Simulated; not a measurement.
**Ge2H4 (singlet): HSE06, B2PLYP, RKS PBE0 over a scan of the distance Ge1–Ge2, cc-pVDZ**

Aim: run Ge2H4 (singlet) with these functionals over a scan of the distance Ge1–Ge2, and hold them against the top wave-function level at the same points.

The runs use an electronic-structure code, Gaussian basis; cc-pVDZ, all electrons in the functionals, frozen cores in the correlation of double hybrids and RPA.

The runs, in order: HSE06, B2PLYP, RKS PBE0, at 1.810 Å; 2.059 Å; 2.267 Å; 2.512 Å; 2.724 Å; 3.197 Å; 3.589 Å; 4.160 Å; 5.050 Å; 6.106 Å; 7.797 Å (not every functional at every point).

22 further runs of the same task are left out: 2 for a known fault of the program, 3 for a mislabelled method, 13 that didn't finish, 4 set aside as unsound or not needed.

## 1. The system

The geometry derives from a PBE0/def2-TZVP stationary point (not a proven minimum). One bond is set to the value named and the two fragments are kept rigid. No spin-orbit coupling is included. The filled d shell of Ge may be among the frozen orbitals whatever the setting's name suggests; the logs give the count.

6 atoms, charge 0, spin multiplicity 1.

Atoms are counted from 1 here; the program's logs count them from 0.

Bond lengths: Ge1–Ge2 2.267 Å, Ge1–H3 1.539 Å, Ge1–H4 1.539 Å, Ge2–H5 1.539 Å, Ge2–H6 1.539 Å. Angles: Ge2–Ge1–H3 116.8°, Ge2–Ge1–H4 116.8°, H3–Ge1–H4 109.5°, Ge1–Ge2–H5 116.8°, Ge1–Ge2–H6 116.8°, H5–Ge2–H6 109.5°.

As a file:

```xyz
6
Ge2H4
Ge   -0.0485    0.0000    1.1324
Ge    0.0485    0.0000   -1.1324
H     0.4756   -1.2575    1.8492
H     0.4756    1.2575    1.8492
H    -0.4756   -1.2575   -1.8492
H    -0.4756    1.2575   -1.8492
```

No dispersion term is added. HSE06 is the plane-wave form.

The geometry shown and the zero of energy belong to the point 2.267 Å. The yardstick, RCCSDT(Q), and other wave-function levels (R restricted, U unrestricted, valence and pair active spaces) come from earlier runs.

## 2. HSE06, 1.810 Å

Contents of in.yaml:

```yaml
crystal:
  periodic: [false, false, false]
  atoms:
    - {symbol: Ge, position_ang: [-0.038755, 0.000000, 0.904170]}
    - {symbol: Ge, position_ang: [0.038755, 0.000000, -0.904170]}
    - {symbol: H, position_ang: [0.485364, -1.257455, 1.620943]}
    - {symbol: H, position_ang: [0.485364, 1.257455, 1.620943]}
    - {symbol: H, position_ang: [-0.485364, -1.257455, -1.620943]}
    - {symbol: H, position_ang: [-0.485364, 1.257455, -1.620943]}
basis:
  gaussian: {orbitals: cc-pVDZ}
hamiltonian: {xc: {name: HSE06}}
```

Launch:

```bash
$ dft run in.yaml --threads 1 --pin off --events-out ev --progress --plain --max-ram 2393MiB
```

The program printed, shortened:

```text
Functional definition: HSE06
  name "HSE06"
  cite "Heyd, Scuseria & Ernzerhof, J. Chem. Phys. 118, 8207 (2003) doi:10.1063/1.1564060"
  cite "Krukau, Vydrov, Izmaylov & Scuseria, J. Chem. Phys. 125, 224106 (2006) doi:10.1063/1.2404663"
  cite "Heyd & Scuseria, J. Chem. Phys. 120, 7274 (2004) doi:10.1063/1.1668634"
  cite "Ernzerhof & Perdew, J. Chem. Phys. 109, 3313 (1998) doi:10.1063/1.476928"
  cite "Perdew, Burke & Ernzerhof, Phys. Rev. Lett. 77, 3865 (1996) doi:10.1103/PhysRevLett.77.3865"
  parent pbe
[...]
  # The whole range is PBE's own exchange, as in plane waves. The composition of these papers is wPBEh.
[...]
830 factors; integrals over basis functions are off by at most 7.4e-4 eV
64 factors; integrals over basis functions are off by at most 4.2e-7 eV
[...]
mean field -113081.25962802 eV, -4155.6596420991 hartree, gradient 3.0e-5 eV, S^2 0.000000; 0 other end points of the search recorded, 0 dependent functions left out
reference -113081.25966119 eV, -4155.6596433178 hartree; 34, 34 occupied and 40, 40 virtual orbitals, 830 factors
Total energy: -113081.25966119 eV, -4155.6596433178 hartree
```

Wall time 2.9 s (1 thread of Arm Neoverse V1, shared host).

## 3. HSE06, 2.059 Å

Contents of in.yaml:

```yaml
crystal:
  periodic: [false, false, false]
  atoms:
    - {symbol: Ge, position_ang: [-0.044086, 0.000000, 1.028556]}
    - {symbol: Ge, position_ang: [0.044086, 0.000000, -1.028556]}
    - {symbol: H, position_ang: [0.480033, -1.257455, 1.745329]}
    - {symbol: H, position_ang: [0.480033, 1.257455, 1.745329]}
    - {symbol: H, position_ang: [-0.480033, -1.257455, -1.745329]}
    - {symbol: H, position_ang: [-0.480033, 1.257455, -1.745329]}
basis:
  gaussian: {orbitals: cc-pVDZ}
magnetization: {spin_polarized: true, initial_magnetization: 0}
hamiltonian: {xc: {name: HSE06}}
```

Launched as before.

The program printed, shortened:

```text
Functional definition: HSE06
  name "HSE06"
  cite "Heyd, Scuseria & Ernzerhof, J. Chem. Phys. 118, 8207 (2003) doi:10.1063/1.1564060"
  cite "Krukau, Vydrov, Izmaylov & Scuseria, J. Chem. Phys. 125, 224106 (2006) doi:10.1063/1.2404663"
  cite "Heyd & Scuseria, J. Chem. Phys. 120, 7274 (2004) doi:10.1063/1.1668634"
  cite "Ernzerhof & Perdew, J. Chem. Phys. 109, 3313 (1998) doi:10.1063/1.476928"
[...]
826 factors; integrals over basis functions are off by at most 7.9e-4 eV
64 factors; integrals over basis functions are off by at most 4.4e-7 eV
[...]
mean field -113083.87564998 eV, -4155.7557791330 hartree, gradient 1.6e-5 eV, S^2 0.000000; 1 other end points of the search recorded, 0 dependent functions left out
reference -113083.87568394 eV, -4155.7557803809 hartree; 34, 34 occupied and 40, 40 virtual orbitals, 826 factors
Total energy: -113083.87568394 eV, -4155.7557803809 hartree
```

Wall time 6 s (1 thread of Arm Neoverse V1, shared host).

From the report: ⟨S²⟩ of the determinant 0.000 (pure singlet: 0.00).

## 4. HSE06, 2.267 Å

Contents of in.yaml:

```yaml
crystal:
  periodic: [false, false, false]
  atoms:
    - {symbol: Ge, position_ang: [-0.048538, 0.000000, 1.132423]}
    - {symbol: Ge, position_ang: [0.048538, 0.000000, -1.132423]}
    - {symbol: H, position_ang: [0.475581, -1.257455, 1.849196]}
    - {symbol: H, position_ang: [0.475581, 1.257455, 1.849196]}
    - {symbol: H, position_ang: [-0.475581, -1.257455, -1.849196]}
    - {symbol: H, position_ang: [-0.475581, 1.257455, -1.849196]}
basis:
  gaussian: {orbitals: cc-pVDZ}
magnetization: {spin_polarized: true, initial_magnetization: 0}
hamiltonian: {xc: {name: HSE06}}
```

Same command.

The program printed, shortened:

```text
Functional definition: HSE06
  name "HSE06"
  cite "Heyd, Scuseria & Ernzerhof, J. Chem. Phys. 118, 8207 (2003) doi:10.1063/1.1564060"
  cite "Krukau, Vydrov, Izmaylov & Scuseria, J. Chem. Phys. 125, 224106 (2006) doi:10.1063/1.2404663"
  cite "Heyd & Scuseria, J. Chem. Phys. 120, 7274 (2004) doi:10.1063/1.1668634"
  cite "Ernzerhof & Perdew, J. Chem. Phys. 109, 3313 (1998) doi:10.1063/1.476928"
[...]
826 factors; integrals over basis functions are off by at most 8.6e-4 eV
64 factors; integrals over basis functions are off by at most 4.6e-7 eV
[...]
mean field -113084.32080798 eV, -4155.7721383876 hartree, gradient 6.2e-6 eV, S^2 0.000000; 1 other end points of the search recorded, 0 dependent functions left out
reference -113084.32084265 eV, -4155.7721396618 hartree; 34, 34 occupied and 40, 40 virtual orbitals, 826 factors
Total energy: -113084.32084265 eV, -4155.7721396618 hartree
```

Wall time 6 s (1 thread of Arm Neoverse V1, shared host).

From the report: ⟨S²⟩ of the determinant 0.000 (pure singlet: 0.00).

## 5. HSE06, 2.512 Å

Contents of in.yaml:

```yaml
crystal:
  periodic: [false, false, false]
  atoms:
    - {symbol: Ge, position_ang: [-0.053785, 0.000000, 1.254848]}
    - {symbol: Ge, position_ang: [0.053785, 0.000000, -1.254848]}
    - {symbol: H, position_ang: [0.470334, -1.257455, 1.971621]}
    - {symbol: H, position_ang: [0.470334, 1.257455, 1.971621]}
    - {symbol: H, position_ang: [-0.470334, -1.257455, -1.971621]}
    - {symbol: H, position_ang: [-0.470334, 1.257455, -1.971621]}
basis:
  gaussian: {orbitals: cc-pVDZ}
magnetization: {spin_polarized: true, initial_magnetization: 0}
hamiltonian: {xc: {name: HSE06}}
```

Same command.

The program printed, shortened:

```text
Functional definition: HSE06
  name "HSE06"
  cite "Heyd, Scuseria & Ernzerhof, J. Chem. Phys. 118, 8207 (2003) doi:10.1063/1.1564060"
  cite "Krukau, Vydrov, Izmaylov & Scuseria, J. Chem. Phys. 125, 224106 (2006) doi:10.1063/1.2404663"
  cite "Heyd & Scuseria, J. Chem. Phys. 120, 7274 (2004) doi:10.1063/1.1668634"
  cite "Ernzerhof & Perdew, J. Chem. Phys. 109, 3313 (1998) doi:10.1063/1.476928"
[...]
826 factors; integrals over basis functions are off by at most 9.2e-4 eV
66 factors; integrals over basis functions are off by at most 4.8e-7 eV
[...]
mean field -113084.03165496 eV, -4155.7615122102 hartree, gradient 1.4e-5 eV, S^2 0.171357; 4 other end points of the search recorded, 0 dependent functions left out
reference -113084.03169092 eV, -4155.7615135316 hartree; 34, 34 occupied and 40, 40 virtual orbitals, 826 factors
Total energy: -113084.03169092 eV, -4155.7615135316 hartree
```

Wall time 12 s (1 thread of Arm Neoverse V1, shared host).

From the report: ⟨S²⟩ of the determinant 0.171 (pure singlet: 0.00).

From 2.267 Å: +27.9 kJ/mol.

## 6. HSE06, 2.724 Å

Contents of in.yaml:

```yaml
crystal:
  periodic: [false, false, false]
  atoms:
    - {symbol: Ge, position_ang: [-0.058325, 0.000000, 1.360751]}
    - {symbol: Ge, position_ang: [0.058325, 0.000000, -1.360751]}
    - {symbol: H, position_ang: [0.465794, -1.257455, 2.077524]}
    - {symbol: H, position_ang: [0.465794, 1.257455, 2.077524]}
    - {symbol: H, position_ang: [-0.465794, -1.257455, -2.077524]}
    - {symbol: H, position_ang: [-0.465794, 1.257455, -2.077524]}
basis:
  gaussian: {orbitals: cc-pVDZ}
magnetization: {spin_polarized: true, initial_magnetization: 0}
hamiltonian: {xc: {name: HSE06}}
```

Same command.

The program printed, shortened:

```text
Functional definition: HSE06
  name "HSE06"
  cite "Heyd, Scuseria & Ernzerhof, J. Chem. Phys. 118, 8207 (2003) doi:10.1063/1.1564060"
  cite "Krukau, Vydrov, Izmaylov & Scuseria, J. Chem. Phys. 125, 224106 (2006) doi:10.1063/1.2404663"
  cite "Heyd & Scuseria, J. Chem. Phys. 120, 7274 (2004) doi:10.1063/1.1668634"
  cite "Ernzerhof & Perdew, J. Chem. Phys. 109, 3313 (1998) doi:10.1063/1.476928"
[...]
826 factors; integrals over basis functions are off by at most 9.6e-4 eV
66 factors; integrals over basis functions are off by at most 5.0e-7 eV
[...]
mean field -113083.56103066 eV, -4155.7442170860 hartree, gradient 5.1e-6 eV, S^2 0.368987; 4 other end points of the search recorded, 0 dependent functions left out
reference -113083.56106776 eV, -4155.7442184496 hartree; 34, 34 occupied and 40, 40 virtual orbitals, 826 factors
Total energy: -113083.56106776 eV, -4155.7442184496 hartree
```

Wall time 13 s (1 thread of Arm Neoverse V1, shared host).

From the report: ⟨S²⟩ of the determinant 0.369 (pure singlet: 0.00).

From 2.267 Å: +73.3 kJ/mol.

## 7. HSE06, 3.197 Å

Contents of in.yaml:

```yaml
crystal:
  periodic: [false, false, false]
  atoms:
    - {symbol: Ge, position_ang: [-0.068452, 0.000000, 1.597034]}
    - {symbol: Ge, position_ang: [0.068452, 0.000000, -1.597034]}
    - {symbol: H, position_ang: [0.455667, -1.257455, 2.313807]}
    - {symbol: H, position_ang: [0.455667, 1.257455, 2.313807]}
    - {symbol: H, position_ang: [-0.455667, -1.257455, -2.313807]}
    - {symbol: H, position_ang: [-0.455667, 1.257455, -2.313807]}
basis:
  gaussian: {orbitals: cc-pVDZ}
magnetization: {spin_polarized: true, initial_magnetization: 0}
hamiltonian: {xc: {name: HSE06}}
```

The command is unchanged.

The program printed, shortened:

```text
Functional definition: HSE06
  name "HSE06"
  cite "Heyd, Scuseria & Ernzerhof, J. Chem. Phys. 118, 8207 (2003) doi:10.1063/1.1564060"
  cite "Krukau, Vydrov, Izmaylov & Scuseria, J. Chem. Phys. 125, 224106 (2006) doi:10.1063/1.2404663"
  cite "Heyd & Scuseria, J. Chem. Phys. 120, 7274 (2004) doi:10.1063/1.1668634"
  cite "Ernzerhof & Perdew, J. Chem. Phys. 109, 3313 (1998) doi:10.1063/1.476928"
[...]
826 factors; integrals over basis functions are off by at most 1.0e-3 eV
66 factors; integrals over basis functions are off by at most 5.4e-7 eV
[...]
mean field -113082.51989690 eV, -4155.7059561261 hartree, gradient 1.3e-5 eV, S^2 0.457999; 4 other end points of the search recorded, 0 dependent functions left out
reference -113082.51993559 eV, -4155.7059575479 hartree; 34, 34 occupied and 40, 40 virtual orbitals, 826 factors
Total energy: -113082.51993559 eV, -4155.7059575479 hartree
```

Run time: 12 s. Hardware: 1 thread of Arm Neoverse V1, shared host.

From the report: ⟨S²⟩ of the determinant 0.458 (pure singlet: 0.00).

From 2.267 Å: +173.8 kJ/mol.

## 8. HSE06, 3.589 Å

Contents of in.yaml:

```yaml
crystal:
  periodic: [false, false, false]
  atoms:
    - {symbol: Ge, position_ang: [-0.076845, 0.000000, 1.792854]}
    - {symbol: Ge, position_ang: [0.076845, 0.000000, -1.792854]}
    - {symbol: H, position_ang: [0.447274, -1.257455, 2.509627]}
    - {symbol: H, position_ang: [0.447274, 1.257455, 2.509627]}
    - {symbol: H, position_ang: [-0.447274, -1.257455, -2.509627]}
    - {symbol: H, position_ang: [-0.447274, 1.257455, -2.509627]}
basis:
  gaussian: {orbitals: cc-pVDZ}
magnetization: {spin_polarized: true, initial_magnetization: 0}
hamiltonian: {xc: {name: HSE06}}
```

Same command.

The program printed, shortened:

```text
Functional definition: HSE06
  name "HSE06"
  cite "Heyd, Scuseria & Ernzerhof, J. Chem. Phys. 118, 8207 (2003) doi:10.1063/1.1564060"
  cite "Krukau, Vydrov, Izmaylov & Scuseria, J. Chem. Phys. 125, 224106 (2006) doi:10.1063/1.2404663"
  cite "Heyd & Scuseria, J. Chem. Phys. 120, 7274 (2004) doi:10.1063/1.1668634"
  cite "Ernzerhof & Perdew, J. Chem. Phys. 109, 3313 (1998) doi:10.1063/1.476928"
[...]
826 factors; integrals over basis functions are off by at most 1.1e-3 eV
68 factors; integrals over basis functions are off by at most 4.8e-7 eV
[...]
mean field -113081.99169545 eV, -4155.6865450808 hartree, gradient 2.2e-5 eV, S^2 0.306237; 5 other end points of the search recorded, 0 dependent functions left out
reference -113081.99173492 eV, -4155.6865465314 hartree; 34, 34 occupied and 40, 40 virtual orbitals, 826 factors
Total energy: -113081.99173492 eV, -4155.6865465314 hartree
```

Run time: 13 s. Hardware: 1 thread of Arm Neoverse V1, shared host.

From the report: ⟨S²⟩ of the determinant 0.306 (pure singlet: 0.00).

From 2.267 Å: +224.7 kJ/mol.

## 9. HSE06, 4.160 Å

Contents of in.yaml:

```yaml
crystal:
  periodic: [false, false, false]
  atoms:
    - {symbol: Ge, position_ang: [-0.089071, 0.000000, 2.078092]}
    - {symbol: Ge, position_ang: [0.089071, 0.000000, -2.078092]}
    - {symbol: H, position_ang: [0.435048, -1.257455, 2.794865]}
    - {symbol: H, position_ang: [0.435048, 1.257455, 2.794865]}
    - {symbol: H, position_ang: [-0.435048, -1.257455, -2.794865]}
    - {symbol: H, position_ang: [-0.435048, 1.257455, -2.794865]}
basis:
  gaussian: {orbitals: cc-pVDZ}
magnetization: {spin_polarized: true, initial_magnetization: 0}
hamiltonian: {xc: {name: HSE06}}
```

Same command.

The program printed, shortened:

```text
Functional definition: HSE06
  name "HSE06"
  cite "Heyd, Scuseria & Ernzerhof, J. Chem. Phys. 118, 8207 (2003) doi:10.1063/1.1564060"
  cite "Krukau, Vydrov, Izmaylov & Scuseria, J. Chem. Phys. 125, 224106 (2006) doi:10.1063/1.2404663"
  cite "Heyd & Scuseria, J. Chem. Phys. 120, 7274 (2004) doi:10.1063/1.1668634"
  cite "Ernzerhof & Perdew, J. Chem. Phys. 109, 3313 (1998) doi:10.1063/1.476928"
[...]
826 factors; integrals over basis functions are off by at most 1.1e-3 eV
69 factors; integrals over basis functions are off by at most 5.1e-7 eV
[...]
mean field -113081.69928857 eV, -4155.6757993264 hartree, gradient 8.7e-6 eV, S^2 0.177045; 5 other end points of the search recorded, 0 dependent functions left out
reference -113081.69932930 eV, -4155.6758008228 hartree; 34, 34 occupied and 40, 40 virtual orbitals, 826 factors
Total energy: -113081.69932930 eV, -4155.6758008228 hartree
```

Run time: 15 s. Hardware: 1 thread of Arm Neoverse V1, shared host.

From the report: ⟨S²⟩ of the determinant 0.177 (pure singlet: 0.00).

From 2.267 Å: +252.9 kJ/mol.

## 10. HSE06, 5.050 Å

Contents of in.yaml:

```yaml
crystal:
  periodic: [false, false, false]
  atoms:
    - {symbol: Ge, position_ang: [-0.108127, 0.000000, 2.522684]}
    - {symbol: Ge, position_ang: [0.108127, 0.000000, -2.522684]}
    - {symbol: H, position_ang: [0.415992, -1.257455, 3.239457]}
    - {symbol: H, position_ang: [0.415992, 1.257455, 3.239457]}
    - {symbol: H, position_ang: [-0.415992, -1.257455, -3.239457]}
    - {symbol: H, position_ang: [-0.415992, 1.257455, -3.239457]}
basis:
  gaussian: {orbitals: cc-pVDZ}
magnetization: {spin_polarized: true, initial_magnetization: 0}
hamiltonian: {xc: {name: HSE06}}
```

Same command.

The program printed, shortened:

```text
Functional definition: HSE06
  name "HSE06"
  cite "Heyd, Scuseria & Ernzerhof, J. Chem. Phys. 118, 8207 (2003) doi:10.1063/1.1564060"
  cite "Krukau, Vydrov, Izmaylov & Scuseria, J. Chem. Phys. 125, 224106 (2006) doi:10.1063/1.2404663"
  cite "Heyd & Scuseria, J. Chem. Phys. 120, 7274 (2004) doi:10.1063/1.1668634"
  cite "Ernzerhof & Perdew, J. Chem. Phys. 109, 3313 (1998) doi:10.1063/1.476928"
[...]
826 factors; integrals over basis functions are off by at most 1.1e-3 eV
69 factors; integrals over basis functions are off by at most 5.2e-7 eV
[...]
mean field -113081.58523166 eV, -4155.6716078122 hartree, gradient 8.9e-6 eV, S^2 0.162106; 6 other end points of the search recorded, 0 dependent functions left out
reference -113081.58527518 eV, -4155.6716094115 hartree; 34, 34 occupied and 40, 40 virtual orbitals, 826 factors
Total energy: -113081.58527518 eV, -4155.6716094115 hartree
```

Run time: 25 s. Hardware: 1 thread of Arm Neoverse V1, shared host.

From the report: ⟨S²⟩ of the determinant 0.162 (pure singlet: 0.00).

From 2.267 Å: +263.9 kJ/mol.

## 11. HSE06, 6.106 Å

Contents of in.yaml:

```yaml
crystal:
  periodic: [false, false, false]
  atoms:
    - {symbol: Ge, position_ang: [-0.130738, 0.000000, 3.050199]}
    - {symbol: Ge, position_ang: [0.130738, 0.000000, -3.050199]}
    - {symbol: H, position_ang: [0.393381, -1.257455, 3.766972]}
    - {symbol: H, position_ang: [0.393381, 1.257455, 3.766972]}
    - {symbol: H, position_ang: [-0.393381, -1.257455, -3.766972]}
    - {symbol: H, position_ang: [-0.393381, 1.257455, -3.766972]}
basis:
  gaussian: {orbitals: cc-pVDZ}
magnetization: {spin_polarized: true, initial_magnetization: 0}
hamiltonian: {xc: {name: HSE06}}
```

The command is unchanged.

The program printed, shortened:

```text
Functional definition: HSE06
  name "HSE06"
  cite "Heyd, Scuseria & Ernzerhof, J. Chem. Phys. 118, 8207 (2003) doi:10.1063/1.1564060"
  cite "Krukau, Vydrov, Izmaylov & Scuseria, J. Chem. Phys. 125, 224106 (2006) doi:10.1063/1.2404663"
  cite "Heyd & Scuseria, J. Chem. Phys. 120, 7274 (2004) doi:10.1063/1.1668634"
  cite "Ernzerhof & Perdew, J. Chem. Phys. 109, 3313 (1998) doi:10.1063/1.476928"
[...]
826 factors; integrals over basis functions are off by at most 1.1e-3 eV
72 factors; integrals over basis functions are off by at most 4.0e-7 eV
[...]
mean field -113081.55645565 eV, -4155.6705503132 hartree, gradient 3.4e-6 eV, S^2 0.179258; 7 other end points of the search recorded, 0 dependent functions left out
reference -113081.55650140 eV, -4155.6705519946 hartree; 34, 34 occupied and 40, 40 virtual orbitals, 826 factors
Total energy: -113081.55650140 eV, -4155.6705519946 hartree
```

It took 17 s on 1 thread of Arm Neoverse V1, shared host.

From the report: ⟨S²⟩ of the determinant 0.179 (pure singlet: 0.00).

From 2.267 Å: +266.7 kJ/mol.

## 12. HSE06, 7.797 Å

Contents of in.yaml:

```yaml
crystal:
  periodic: [false, false, false]
  atoms:
    - {symbol: Ge, position_ang: [-0.166945, 0.000000, 3.894924]}
    - {symbol: Ge, position_ang: [0.166945, 0.000000, -3.894924]}
    - {symbol: H, position_ang: [0.357174, -1.257455, 4.611697]}
    - {symbol: H, position_ang: [0.357174, 1.257455, 4.611697]}
    - {symbol: H, position_ang: [-0.357174, -1.257455, -4.611697]}
    - {symbol: H, position_ang: [-0.357174, 1.257455, -4.611697]}
basis:
  gaussian: {orbitals: cc-pVDZ}
magnetization: {spin_polarized: true, initial_magnetization: 0}
hamiltonian: {xc: {name: HSE06}}
```

The command is unchanged.

The program printed, shortened:

```text
Functional definition: HSE06
  name "HSE06"
  cite "Heyd, Scuseria & Ernzerhof, J. Chem. Phys. 118, 8207 (2003) doi:10.1063/1.1564060"
  cite "Krukau, Vydrov, Izmaylov & Scuseria, J. Chem. Phys. 125, 224106 (2006) doi:10.1063/1.2404663"
  cite "Heyd & Scuseria, J. Chem. Phys. 120, 7274 (2004) doi:10.1063/1.1668634"
  cite "Ernzerhof & Perdew, J. Chem. Phys. 109, 3313 (1998) doi:10.1063/1.476928"
[...]
826 factors; integrals over basis functions are off by at most 1.1e-3 eV
72 factors; integrals over basis functions are off by at most 4.3e-7 eV
[...]
mean field -113081.54797876 eV, -4155.6702387931 hartree, gradient 7.1e-6 eV, S^2 0.191166; 6 other end points of the search recorded, 0 dependent functions left out
reference -113081.54802855 eV, -4155.6702406230 hartree; 34, 34 occupied and 40, 40 virtual orbitals, 826 factors
Total energy: -113081.54802855 eV, -4155.6702406230 hartree
```

It took 16 s on 1 thread of Arm Neoverse V1, shared host.

From the report: ⟨S²⟩ of the determinant 0.191 (pure singlet: 0.00).

From 2.267 Å: +267.5 kJ/mol.

## 13. B2PLYP, 1.810 Å

Contents of in.yaml:

```yaml
crystal:
  periodic: [false, false, false]
  atoms:
    - {symbol: Ge, position_ang: [-0.038755, 0.000000, 0.904170]}
    - {symbol: Ge, position_ang: [0.038755, 0.000000, -0.904170]}
    - {symbol: H, position_ang: [0.485364, -1.257455, 1.620943]}
    - {symbol: H, position_ang: [0.485364, 1.257455, 1.620943]}
    - {symbol: H, position_ang: [-0.485364, -1.257455, -1.620943]}
    - {symbol: H, position_ang: [-0.485364, 1.257455, -1.620943]}
basis:
  gaussian: {orbitals: cc-pVDZ}
hamiltonian: {xc: {name: B2PLYP}}
correlation: {electrons: outside_noble_gas}
```

Launched as before.

The program printed, shortened:

```text
Functional definition: B2PLYP
  name "B2PLYP"
  cite "Grimme, J. Chem. Phys. 124, 034108 (2006) doi:10.1063/1.2148954"
  cite "Becke, Phys. Rev. A 38, 3098 (1988) doi:10.1103/PhysRevA.38.3098"
  cite "Lee, Yang & Parr, Phys. Rev. B 37, 785 (1988) doi:10.1103/PhysRevB.37.785"
[...]
830 factors; integrals over basis functions are off by at most 7.4e-4 eV
[...]
mean field -113070.56272319 eV, -4155.2665380973 hartree, gradient 1.8e-6 eV, S^2 0.000000; 0 other end points of the search recorded, 0 dependent functions left out
28 core orbitals not correlated: weight in the atoms' cores, before any rotation towards them, 0.996 or more for the frozen orbitals, at most 0.003 for the correlated occupied ones
reference -113070.56286980 eV, -4155.2665434848 hartree; 6, 6 occupied and 40, 40 virtual orbitals, 830 factors
second order -6.46182449 eV of doubles, -0.00000000 eV of singles
Total energy: -113072.30756241 eV, -4155.3306597557 hartree
```

Wall time 3.9 s (1 thread of Arm Neoverse V1, shared host).

[end of part 1 of 3]
